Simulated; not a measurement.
# Cu3Sn: other elements on the same sites, part 2 of 3

Aim: put other elements on the sites of Cu3Sn (Cu → Au, Sn → Si), relax each crystal within the symmetry of the start, and see how size, gap and stability follow.

DFT PBEsol, scalar-relativistic, plane waves, PAW. Earlier steps stand in the parts before.

## 4. Rough relaxation on the coarse mesh (SiAu3)

input.yaml reads:

```yaml
crystal:
  lattice:
    - [4.151814912, 0.0, 0.0]
    - [0.0, 5.3339710135, 0.0]
    - [0.0, 0.0, 4.7009316575]
  atoms:
    - { symbol: Au, position: [0.5, 0.0, 0.2957913196] }
    - { symbol: Au, position: [0.0, 0.5, 0.7042086804] }
    - { symbol: Au, position: [0.0, 0.2461964725, 0.1537894773] }
    - { symbol: Au, position: [0.0, 0.7538035275, 0.1537894773] }
    - { symbol: Au, position: [0.5, 0.7461964725, 0.8462105227] }
    - { symbol: Au, position: [0.5, 0.2538035275, 0.8462105227] }
    - { symbol: Si, position: [0.0, 0.0, 0.6540621109] }
    - { symbol: Si, position: [0.5, 0.5, 0.3459378891] }
basis:
  ecutwfc: 420
kpoints:
  mp_grid: { grid: [6, 4, 4] }
hamiltonian:
  xc: pbesol
scf:
  occupations: { method: gaussian, width: 0.1 }
output:
  forces: true
  stress: true
  eigenvalues: true
relax:
  adjacent_minimum: "off"
  f_tol: 0.05
  max_steps: 60
  cell: { stress_tol: 0.5 }
```

Started as:

```bash
$ dft run input.yaml --threads 2 --pin off --max-ram 5120MiB --backend cpu --events-out ev --progress --plain --runs-dir out
```

Log:

```text
Warning: RAYON_NUM_THREADS=2 ignored (pool sized by the plan → 2); use --threads N
Engine: dft, x86_64-unknown-linux-gnu
Pseudopotentials: kind: paw
Pseudopotential: Au, paw, valence charge 19, recommended cutoff 420 eV (normal), Au.paw
Pseudopotential: Si, paw, valence charge 4, recommended cutoff 420 eV (normal), Si.paw
Functional definition: PBEsol
  exchange = pbesol_x
  correlation = pbesol_c
Crystal: 8 atoms, lattice volume = 104.105 Å³
Basis set: ecut = 420 eV, 2027 PW (Γ), exchange–correlation on 60×72×64 points (8 copies of the dense FFT grid, shifted against one another)
Bands: 74, of which v1, the nominal top of the filled ones, is band 61 counted from 1 (60 counted from 0)
Symmetry: 8 space group operations
Space group: Pmmn (ITA 59), of the structure as read, at distance tolerance 4.7e-5 Å
k-points: 36 of 96
Non-local potential: Au, projectors of the file, l = 0: 3, l = 1: 2, l = 2: 2, l = 3: 1
Non-local potential: Si, projectors of the file, l = 0: 2, l = 1: 2, l = 2: 2
PAW form: soft (Blöchl's): semilocal exchange-correlation on the pseudo side does not see the compensation charge
PAW frozen core: Au, regenerated for the run's functional, and the local potential with it (the file was generated under x = pbe(κ = 0.804, μ = 0.2195149727645171), c = pbe(β = 0.06672455060314922))
PAW frozen core: Si, regenerated for the run's functional, and the local potential with it (the file was generated under x = pbe(κ = 0.804, μ = 0.2195149727645171), c = pbe(β = 0.06672455060314922))
PAW one-centre angular grid: Au, 590 points (default); XC on 64 Gauss nodes
PAW one-centre angular grid: Si, 110 points (default); XC on 64 Gauss nodes
Initial density: superposition of atomic densities (neutral atoms: chi_scale 0, normalization atom), corrected by the library's trained network
Initial wavefunctions: pseudopotential atomic-orbital guess
Functional: x = pbesol(κ = 0.804, μ = 0.12345679012345678), c = pbesol(β = 0.046)
SCF iter   1: F=—  HF=-79277.797800 eV  |F-HF|=—  |Δ(HF+E_count)|=         —  Δρ=8.36e-3  dr2=6.16e-2  ethr=1.77e-3  ⟨swp⟩=5.1  Hψ=9403  notcnv=0  defer=53
preconditioner: auto → Kerker (q_TF=auto, 2.801 Å⁻¹)  [metal: Δε(μ)=0.059 eV  Ē_g=11.406 eV  σ=0.100 eV  W_gap=0.31  n_scr=38 (ndim 8)  ℏωp=31.3 eV  f_vac=0.000  D(μ)=1.89/eV (n_scr^D=10)]
SCF iter   2: F=—  HF=-79277.784007 eV  |F-HF|=—  |Δ(HF+E_count)|=   1.38e-2  Δρ=3.84e-3  dr2=1.13e-2  ethr=5.05e-5  ⟨swp⟩=2.5  Hψ=4384  notcnv=0  defer=79
SCF iter   3: F=—  HF=-79277.781589 eV  |F-HF|=—  |Δ(HF+E_count)|=   2.42e-3  Δρ=8.56e-4  dr2=5.44e-4  ethr=9.29e-6  ⟨swp⟩=2.1  Hψ=3676  notcnv=0  defer=79
SCF iter   4: F=—  HF=-79277.781587 eV  |F-HF|=—  |Δ(HF+E_count)|=   2.37e-6  Δρ=1.28e-4  dr2=2.23e-5  ethr=4.46e-7  ⟨swp⟩=2.0  Hψ=4627  notcnv=0  defer=79
SCF iter   5: F=—  HF=-79277.781567 eV  |F-HF|=—  |Δ(HF+E_count)|=   1.95e-5  Δρ=3.60e-5  dr2=2.33e-6  ethr=1.83e-8  ⟨swp⟩=2.0  Hψ=3689  notcnv=0  defer=79
SCF iter   6: F=—  HF=-79277.781567 eV  |F-HF|=—  |Δ(HF+E_count)|=   5.00e-7  Δρ=1.22e-5  dr2=1.29e-7  ethr=1.91e-9  ⟨swp⟩=2.1  Hψ=3712  notcnv=0  defer=79
SCF iter   7: F=-79277.781567 eV  HF=-79277.781567 eV  |F-HF|=3.26e-9  |Δ(HF+E_count)|=   2.91e-8  Δρ=2.51e-6  dr2=6.63e-9  ethr=8.20e-11  ⟨swp⟩=9.2  Hψ=11434  notcnv=0
SCF 1 converged in 7 iterations: F = -79277.781567 eV  dr2 = 6.63e-9
relax step   1: F+E_penalty+E_count = -79277.78156683 eV  Δ(F+E_penalty+E_count) = +0.000e0 eV  max|allowed force component| = 6.107e0 eV/Å  Δτ_max = 0.0000 Å  P = +83.233 GPa  Ω = 104.105 Å³  (7 SCF iters, dr2 threshold 1.00e-7 eV, accepted)
Crystal: 8 atoms, lattice volume = 118.043 Å³
Basis set: ecut = 420 eV, 2297 PW (Γ), exchange–correlation on 60×72×64 points (8 copies of the dense FFT grid, shifted against one another)
Initial density: handed on by an earlier stage of this run
Initial wavefunctions: those handed on with the density
iter 1 solved again at ethr=5.10e-4 eV; its pass at ethr=3.10e-3 eV (dr2=6.22e-1 eV) is discarded
SCF iter   1: F=—  HF=-79283.666971 eV  |F-HF|=—  |Δ(HF+E_count)|=         —  Δρ=1.65e-2  dr2=6.25e-1  ethr=5.10e-4  ⟨swp⟩=2.0  Hψ=13376  notcnv=0
preconditioner: auto → Kerker (q_TF=auto, 2.743 Å⁻¹)  [metal: Δε(μ)=0.018 eV  Ē_g=10.358 eV  σ=0.100 eV  W_gap=0.10  n_scr=38 (ndim 8)  ℏωp=29.4 eV  f_vac=0.000  D(μ)=2.73/eV (n_scr^D=18)]
SCF iter   2: F=—  HF=-79283.558334 eV  |F-HF|=—  |Δ(HF+E_count)|=   1.09e-1  Δρ=9.30e-3  dr2=2.11e-1  ethr=5.10e-4  ⟨swp⟩=1.7  Hψ=2735  notcnv=0
SCF iter   3: F=—  HF=-79283.504200 eV  |F-HF|=—  |Δ(HF+E_count)|=   5.41e-2  Δρ=1.30e-3  dr2=5.14e-3  ethr=1.73e-4  ⟨swp⟩=2.3  Hψ=4113  notcnv=0  defer=12
SCF iter   4: F=—  HF=-79283.502880 eV  |F-HF|=—  |Δ(HF+E_count)|=   1.32e-3  Δρ=5.03e-4  dr2=3.37e-4  ethr=4.21e-6  ⟨swp⟩=2.1  Hψ=3748  notcnv=0  defer=13
SCF iter   5: F=—  HF=-79283.502780 eV  |F-HF|=—  |Δ(HF+E_count)|=   9.98e-5  Δρ=1.32e-4  dr2=2.64e-5  ethr=2.76e-7  ⟨swp⟩=2.1  Hψ=3757  notcnv=0  defer=13
SCF iter   6: F=—  HF=-79283.502775 eV  |F-HF|=—  |Δ(HF+E_count)|=   4.99e-6  Δρ=2.76e-5  dr2=1.32e-6  ethr=2.17e-8  ⟨swp⟩=2.0  Hψ=3703  notcnv=0  defer=13
SCF iter   7: F=-79283.502775 eV  HF=-79283.502775 eV  |F-HF|=8.20e-8  |Δ(HF+E_count)|=   2.37e-7  Δρ=8.74e-6  dr2=1.12e-7  ethr=6.56e-10  ⟨swp⟩=6.9  Hψ=11112  notcnv=0
SCF 2 converged in 7 iterations: F = -79283.502775 eV  dr2 = 1.12e-7
relax step   2: F+E_penalty+E_count = -79283.50277459 eV  Δ(F+E_penalty+E_count) = -5.721e0 eV  max|allowed force component| = 1.882e0 eV/Å  Δτ_max = 0.0923 Å  P = +26.795 GPa  Ω = 118.043 Å³  energy of the carried Pulay correction = -6.843e-3 eV  (7 SCF iters, dr2 threshold 8.00e-7 eV, accepted)
Crystal: 8 atoms, lattice volume = 126.105 Å³
Basis set: ecut = 420 eV, 2485 PW (Γ), exchange–correlation on 60×72×64 points (8 copies of the dense FFT grid, shifted against one another)
iter 1 solved again at ethr=1.25e-4 eV; its pass at ethr=3.10e-3 eV (dr2=1.52e-1 eV) is discarded
SCF iter   1: F=—  HF=-79284.631642 eV  |F-HF|=—  |Δ(HF+E_count)|=         —  Δρ=7.97e-3  dr2=1.56e-1  ethr=1.25e-4  ⟨swp⟩=1.6  Hψ=11133  notcnv=0
preconditioner: auto → Kerker (q_TF=auto, 2.713 Å⁻¹)  [metal: Δε(μ)=0.048 eV  Ē_g=9.699 eV  σ=0.100 eV  W_gap=0.26  n_scr=38 (ndim 8)  ℏωp=28.4 eV  f_vac=0.000  D(μ)=1.36/eV (n_scr^D=4)]
SCF iter   2: F=—  HF=-79284.602554 eV  |F-HF|=—  |Δ(HF+E_count)|=   2.91e-2  Δρ=4.35e-3  dr2=4.87e-2  ethr=1.25e-4  ⟨swp⟩=1.0  Hψ=2664  notcnv=0
SCF iter   3: F=—  HF=-79284.590357 eV  |F-HF|=—  |Δ(HF+E_count)|=   1.22e-2  Δρ=7.16e-4  dr2=1.27e-3  ethr=3.99e-5  ⟨swp⟩=2.3  Hψ=3559  notcnv=0
SCF iter   4: F=—  HF=-79284.590093 eV  |F-HF|=—  |Δ(HF+E_count)|=   2.64e-4  Δρ=1.99e-4  dr2=6.75e-5  ethr=1.04e-6  ⟨swp⟩=2.2  Hψ=3869  notcnv=0  defer=2
SCF iter   5: F=—  HF=-79284.590222 eV  |F-HF|=—  |Δ(HF+E_count)|=   1.28e-4  Δρ=5.14e-5  dr2=5.29e-6  ethr=5.54e-8  ⟨swp⟩=2.1  Hψ=3851  notcnv=0  defer=2
SCF iter   6: F=-79284.590220 eV  HF=-79284.590221 eV  |F-HF|=2.80e-7  |Δ(HF+E_count)|=   8.91e-7  Δρ=1.68e-5  dr2=4.33e-7  ethr=6.56e-10  ⟨swp⟩=6.3  Hψ=10951  notcnv=0
SCF 3 converged in 6 iterations: F = -79284.590220 eV  dr2 = 4.33e-7
relax step   3: F+E_penalty+E_count = -79284.59022042 eV  Δ(F+E_penalty+E_count) = -1.087e0 eV  max|allowed force component| = 7.958e-1 eV/Å  Δτ_max = 0.0444 Å  P = +9.414 GPa  Ω = 126.105 Å³  energy of the carried Pulay correction = -1.043e-2 eV  (6 SCF iters, dr2 threshold 8.00e-7 eV, accepted)
[... from here on, the SCF cycles and remarks between the steps are left out ...]
relax step   4: F+E_penalty+E_count = -79284.68388360 eV  Δ(F+E_penalty+E_count) = -9.366e-2 eV  max|allowed force component| = 4.203e-1 eV/Å  Δτ_max = 0.1709 Å  P = -5.545 GPa  Ω = 137.853 Å³  energy of the carried Pulay correction = -1.522e-2 eV  (7 SCF iters, dr2 threshold 8.00e-7 eV, accepted)
relax step   5: F+E_penalty+E_count = -79284.85452315 eV  Δ(F+E_penalty+E_count) = -1.706e-1 eV  max|allowed force component| = 1.048e-1 eV/Å  Δτ_max = 0.0677 Å  P = +0.665 GPa  Ω = 131.735 Å³  energy of the carried Pulay correction = -1.278e-2 eV  (6 SCF iters, dr2 threshold 8.00e-7 eV, accepted)
relax step   6: F+E_penalty+E_count = -79284.85933210 eV  Δ(F+E_penalty+E_count) = -4.809e-3 eV  max|allowed force component| = 9.424e-2 eV/Å  Δτ_max = 0.0212 Å  P = +0.545 GPa  Ω = 131.838 Å³  energy of the carried Pulay correction = -1.283e-2 eV  (5 SCF iters, dr2 threshold 8.00e-7 eV, accepted)
relax step   7: F+E_penalty+E_count = -79284.86971681 eV  Δ(F+E_penalty+E_count) = -1.038e-2 eV  max|allowed force component| = 8.392e-2 eV/Å  Δτ_max = 0.1585 Å  P = +0.635 GPa  Ω = 132.259 Å³  energy of the carried Pulay correction = -1.300e-2 eV  (6 SCF iters, dr2 threshold 8.00e-7 eV, accepted)
relax step   8: F+E_penalty+E_count = -79284.87385727 eV  Δ(F+E_penalty+E_count) = -4.140e-3 eV  max|allowed force component| = 1.417e-2 eV/Å  Δτ_max = 0.0217 Å  P = -0.014 GPa  Ω = 132.708 Å³  energy of the carried Pulay correction = -1.318e-2 eV  (5 SCF iters, dr2 threshold 8.00e-7 eV, accepted)
relax step   9: F+E_penalty+E_count = -79284.90219746 eV  Δ(F+E_penalty+E_count) = -2.834e-2 eV  max|allowed force component| = 1.557e-2 eV/Å  Δτ_max = 0.0000 Å  P = +0.402 GPa  Ω = 132.708 Å³  stress off target by 5.94e-1 GPa  SCF on the basis re-selected at this cell (its energy is not comparable with the rows above)  (5 SCF iters)
relax step  10: F+E_penalty+E_count = -79284.90350137 eV  Δ(F+E_penalty+E_count) = -1.304e-3 eV  max|allowed force component| = 2.007e-2 eV/Å  Δτ_max = 0.0096 Å  P = -0.212 GPa  Ω = 133.271 Å³  energy of the carried Pulay correction = -1.509e-4 eV  (4 SCF iters, dr2 threshold 8.00e-7 eV, accepted)
iter 1 solved again at ethr=9.80e-8 eV; its pass at ethr=3.10e-3 eV (dr2=1.20e-4 eV) is discarded
SCF iter   1: F=—  HF=-79284.903693 eV  |F-HF|=—  |Δ(HF+E_count)|=         —  Δρ=1.05e-4  dr2=1.05e-6  ethr=9.80e-8  ⟨swp⟩=3.0  Hψ=15585  notcnv=0
preconditioner: auto → Kerker (q_TF=auto, 2.688 Å⁻¹)  [metal: Δε(μ)=0.045 eV  Ē_g=9.204 eV  σ=0.100 eV  W_gap=0.24  n_scr=38 (ndim 8)  ℏωp=27.7 eV  f_vac=0.000  D(μ)=1.92/eV (n_scr^D=6)]
SCF iter   2: F=—  HF=-79284.903629 eV  |F-HF|=—  |Δ(HF+E_count)|=   6.42e-5  Δρ=5.41e-5  dr2=3.92e-7  ethr=8.59e-10  ⟨swp⟩=2.1  Hψ=3696  notcnv=0
SCF iter   3: F=—  HF=-79284.903631 eV  |F-HF|=—  |Δ(HF+E_count)|=   2.05e-6  Δρ=4.48e-6  dr2=2.28e-8  ethr=3.22e-10  ⟨swp⟩=2.1  Hψ=3365  notcnv=0
SCF iter   4: F=-79284.903631 eV  HF=-79284.903631 eV  |F-HF|=2.10e-9  |Δ(HF+E_count)|=   2.63e-9  Δρ=2.29e-6  dr2=2.17e-9  ethr=6.56e-12  ⟨swp⟩=5.7  Hψ=9839  notcnv=0
SCF 11 converged in 4 iterations: F = -79284.903631 eV  dr2 = 2.17e-9
relax step  11: F+E_penalty+E_count = -79284.90363122 eV  Δ(F+E_penalty+E_count) = -1.298e-4 eV  max|allowed force component| = 2.003e-2 eV/Å  Δτ_max = 0.0000 Å  P = -0.214 GPa  Ω = 133.271 Å³  stress off target by 3.06e-1 GPa  SCF on the basis re-selected at this cell (its energy is not comparable with the rows above)  (4 SCF iters)
basis re-selected at this cell: Δ(F+E_penalty+E_count) = -1.298e-4 eV, ΔP = -0.002 GPa vs the last step (what re-selecting the basis moved, of the pressure what is left beyond the Pulay correction that the steps carried, after the strain that the cell walked since its last selection, with what the two solves' SCF thresholds leave and, on support functions, any second-order correction that the steps lacked; it is no measure of the basis error at this ecutwfc). This SCF's stress stands 3.06e-1 GPa from its target on what of the cell is left free (relax.cell.stress_tol is 5.00e-1 GPa) and its largest allowed force component is 2.00e-2 eV/Å (relax.f_tol is 5.00e-2 eV/Å): within both
SCF converged after 4 iterations
Free energy (F): -79284.903631 eV
Harris-Foulkes:  -79284.903631 eV  (|F-HF|=2.10e-9)
Internal energy: -79284.894013 eV  (E = F + TS)
E sigma→0 (E₀):  -79284.898822 eV
Entropy (-TS):   -0.009618 eV (-1.202 meV/atom)
Fermi energy:    18.364994 eV
--- Per-component energies (eV) ---
  E_band       = -1461.199767
  E_kinetic    = 3708.053743
  E_local      = -12439.300647  (includes V_loc(G=0)·N_el)
  E_nonlocal   = 511.699242
  E_hartree    = 5343.128261
  E_xc         = -1471.366086
  E_vxc        = -1744.625725  (∫ρ·V_xc dr)
  E_paw        = -58389.096066  (= ΣΔE_a)
  E_vpaw       = -2183.291383  (= ΣTr[D̂ρ^β])
  E_aug_tail   = 0.008372  (compensation charges beyond the density's cutoff)
  E_ewald      = -16549.940828
  E_core_change = 1.919996  (= ΣΔE_core)
  E_smearing   = -0.009618  (= −TS)
  E_closure    = 0.000000  (closes the sum)
  Σ components = -79284.903631   (vs F -79284.903631, Δ=0.00e0)
--- Forces (eV/Å), atoms counted from 1 ---
  atom   1  Au     0.00000000    -0.00000000     0.01696783
  atom   2  Au    -0.00000000     0.00000000    -0.01696783
  atom   3  Au     0.00000000     0.00413379     0.02002928
  atom   4  Au    -0.00000000    -0.00413379     0.02002928
  atom   5  Au     0.00000000     0.00413379    -0.02002928
  atom   6  Au     0.00000000    -0.00413379    -0.02002928
  atom   7  Si     0.00000000    -0.00000000     0.00068708
  atom   8  Si    -0.00000000     0.00000000    -0.00068708
  max |Σ_I F_I| component: 7.05e-18 eV/Å
--- Stress (GPa, compression-positive) ---
       -0.306452       0.000000       0.000000
        0.000000      -0.129756      -0.000000
        0.000000      -0.000000      -0.206315
  P = ⅓ Tr σ = -0.2142 GPa (-2.142 kbar)
--- Band table (eV; the first three rows and the last of 36) ---
  k-point 0: bands = ["-87.7225", "-87.7198", "-87.7161", "-87.7137", "-87.5924", "-87.5921", "-39.2254", "-39.2086", "-39.2008", "-39.1844", "-39.1613", "-39.1303", "-39.1291", "-39.1046", "-39.0828", "-39.0787", "-39.0295", "-39.0287", "-38.9871", "-38.9856", "-38.9831", "-38.9677", "-38.9656", "-38.9589", "6.7203", "9.0946", "10.8099", "11.3897", "11.4259", "11.5589", "11.6086", "11.7062", "11.7615", "12.0657", "12.1111", "12.3328", "12.6488", "12.8488", "12.9595", "12.9620", "13.1986", "13.3424", "13.7362", "13.9415", "14.0507", "14.2877", "14.4986", "14.5940", "14.8344", "14.8377", "14.9364", "15.0227", "15.2378", "15.4858", "15.6949", "15.8000", "15.8086", "16.0354", "16.5798", "17.4841", "17.4846", "19.2764", "19.8406", "20.1164", "21.1010", "21.1593", "22.0684", "22.2540", "23.0971", "24.2929", "24.2936", "24.8366", "25.2936", "26.1063"]
  k-point 1: bands = ["-87.7224", "-87.7198", "-87.7162", "-87.7137", "-87.5924", "-87.5922", "-39.2227", "-39.2048", "-39.2006", "-39.1872", "-39.1615", "-39.1330", "-39.1325", "-39.1048", "-39.0782", "-39.0706", "-39.0380", "-39.0270", "-38.9903", "-38.9868", "-38.9811", "-38.9781", "-38.9661", "-38.9490", "7.1200", "8.9451", "10.8780", "10.9403", "11.2351", "11.2453", "11.6520", "11.7241", "11.8688", "12.1860", "12.2286", "12.6556", "12.8391", "12.8512", "12.9737", "13.0278", "13.0549", "13.5163", "13.5206", "13.7222", "14.1096", "14.1421", "14.3570", "14.4292", "14.4494", "14.5045", "14.5737", "14.8449", "15.2323", "15.5663", "15.6794", "15.7034", "15.9755", "16.6217", "17.1358", "17.2097", "18.5918", "19.1798", "19.7247", "20.3695", "20.7319", "21.0820", "21.3328", "23.1138", "23.2205", "23.7175", "24.2213", "24.4138", "24.4323", "26.1072"]
  k-point 2: bands = ["-87.7222", "-87.7198", "-87.7163", "-87.7137", "-87.5924", "-87.5922", "-39.2198", "-39.2004", "-39.1973", "-39.1937", "-39.1613", "-39.1371", "-39.1356", "-39.1050", "-39.0772", "-39.0539", "-39.0433", "-39.0270", "-38.9988", "-38.9916", "-38.9849", "-38.9787", "-38.9657", "-38.9413", "8.0841", "8.1752", "10.5503", "10.9833", "11.1050", "11.1190", "11.5407", "11.7583", "11.8308", "12.3060", "12.4836", "12.5441", "12.8497", "12.9143", "13.0074", "13.2323", "13.2843", "13.4081", "13.4977", "13.5784", "13.8613", "13.8941", "14.0122", "14.2234", "14.3720", "14.4675", "14.7173", "14.8626", "15.3679", "15.3904", "15.6165", "16.1527", "16.3505", "16.5531", "16.8736", "17.5558", "18.6468", "18.9460", "19.4285", "19.9098", "21.3347", "21.3922", "21.9738", "22.4131", "23.3804", "23.5284", "24.3965", "24.7307", "24.9998", "25.8959"]
  k-point 35: bands = ["-87.7180", "-87.7180", "-87.7179", "-87.7179", "-87.5924", "-87.5924", "-39.2054", "-39.2054", "-39.1915", "-39.1915", "-39.1506", "-39.1506", "-39.1326", "-39.1326", "-39.0692", "-39.0692", "-39.0403", "-39.0403", "-38.9856", "-38.9856", "-38.9743", "-38.9743", "-38.9575", "-38.9575", "9.1250", "9.1250", "10.8208", "10.8208", "11.3423", "11.3423", "11.6334", "11.6334", "12.3306", "12.3306", "12.3553", "12.3553", "12.8447", "12.8447", "13.1604", "13.1604", "13.3824", "13.3824", "13.4399", "13.4399", "13.5329", "13.5329", "14.0786", "14.0786", "14.1423", "14.1423", "14.8689", "14.8689", "15.1569", "15.1569", "15.4234", "15.4234", "15.6632", "15.6632", "16.0365", "16.0365", "16.0871", "16.0871", "21.8995", "21.8995", "22.6023", "22.6023", "23.1183", "23.1183", "23.6015", "23.6015", "26.1595", "26.1595", "26.7604", "26.7604"]
--- Relaxed structure (9 steps of the walk, 9 accepted, 2 SCFs on fresh bases) ---
  F+E_penalty+E_count = -79284.90363122 eV   max|allowed force component| = 2.003e-2 eV/Å   (the final SCF, on the basis selected at the relaxed cell)
  cell:  # Å, volume = 133.2710 Å³
    - [4.4696399231168975, 0.0, 0.0]
    - [0.0, 5.955852095978524, 0.0]
    - [0.0, 0.0, 5.006327794379074]
  atoms:
    - { symbol: Au, position: [0.49999999999999994, 2.4391632494622394e-19, 0.35781607790103576] }
    - { symbol: Au, position: [-3.714637142954702e-36, 0.5, 0.6421839220989641] }
    - { symbol: Au, position: [4.983049825914845e-36, 0.2509361332880497, 0.1696241590621951] }
    - { symbol: Au, position: [2.8086280836974583e-36, 0.7490638667119504, 0.1696241590621951] }
    - { symbol: Au, position: [0.49999999999999994, 0.7509361332880496, 0.8303758409378047] }
    - { symbol: Au, position: [0.49999999999999994, 0.2490638667119503, 0.8303758409378047] }
    - { symbol: Si, position: [-3.714637142954702e-36, 2.4391632494622394e-19, 0.709592745170169] }
    - { symbol: Si, position: [0.49999999999999994, 0.5, 0.290407254829831] }
```

It took 88 s on 2 threads of Intel Xeon Platinum 8488C (Sapphire Rapids), shared host; peak memory 0.62 GiB.

Relaxation path:

| step | energy from step 1 (eV/cell) | largest force component (eV/Å) | pressure (GPa) | volume (Å³) |
| --- | --- | --- | --- | --- |
| 1 | 0.0000 | 6.1067 | 83.23 | 104.11 |
| 2 | -5.7212 | 1.8818 | 26.80 | 118.04 |
| 3 | -6.8087 | 0.7958 | 9.41 | 126.11 |
| 4 | -6.9023 | 0.4203 | -5.55 | 137.85 |
| 5 | -7.0730 | 0.1048 | 0.66 | 131.73 |
| 6 | -7.0778 | 0.0942 | 0.55 | 131.84 |
| 7 | -7.0881 | 0.0839 | 0.64 | 132.26 |
| 8 | -7.0923 | 0.0142 | -0.01 | 132.71 |
| 9 | -7.1206 | 0.0156 | 0.40 | 132.71 |
| 10 | -7.1219 | 0.0201 | -0.21 | 133.27 |
| 11 | -7.1221 | 0.0200 | -0.21 | 133.27 |

Step 1 is the start. Steps 9, 11 each repeat the geometry before them on a plane-wave basis chosen anew, so the energy can jump there without any move.

|  | before | after | change |
| --- | --- | --- | --- |
| a (Å) | 4.152 | 4.470 | +7.7 % |
| b (Å) | 5.334 | 5.956 | +11.7 % |
| c (Å) | 4.701 | 5.006 | +6.5 % |
| volume (Å³/atom) | 13.01 | 16.66 | +28.0 % |
| shortest distance (Å) | 2.510 | 2.745 | +9.4 % |
| space group (0.01 Å) | Pmmn | Pmmn | same |

Forces and stress were held to the start's 8 operations: a distortion of lower symmetry was not tested.

[end of part 2 of 3]
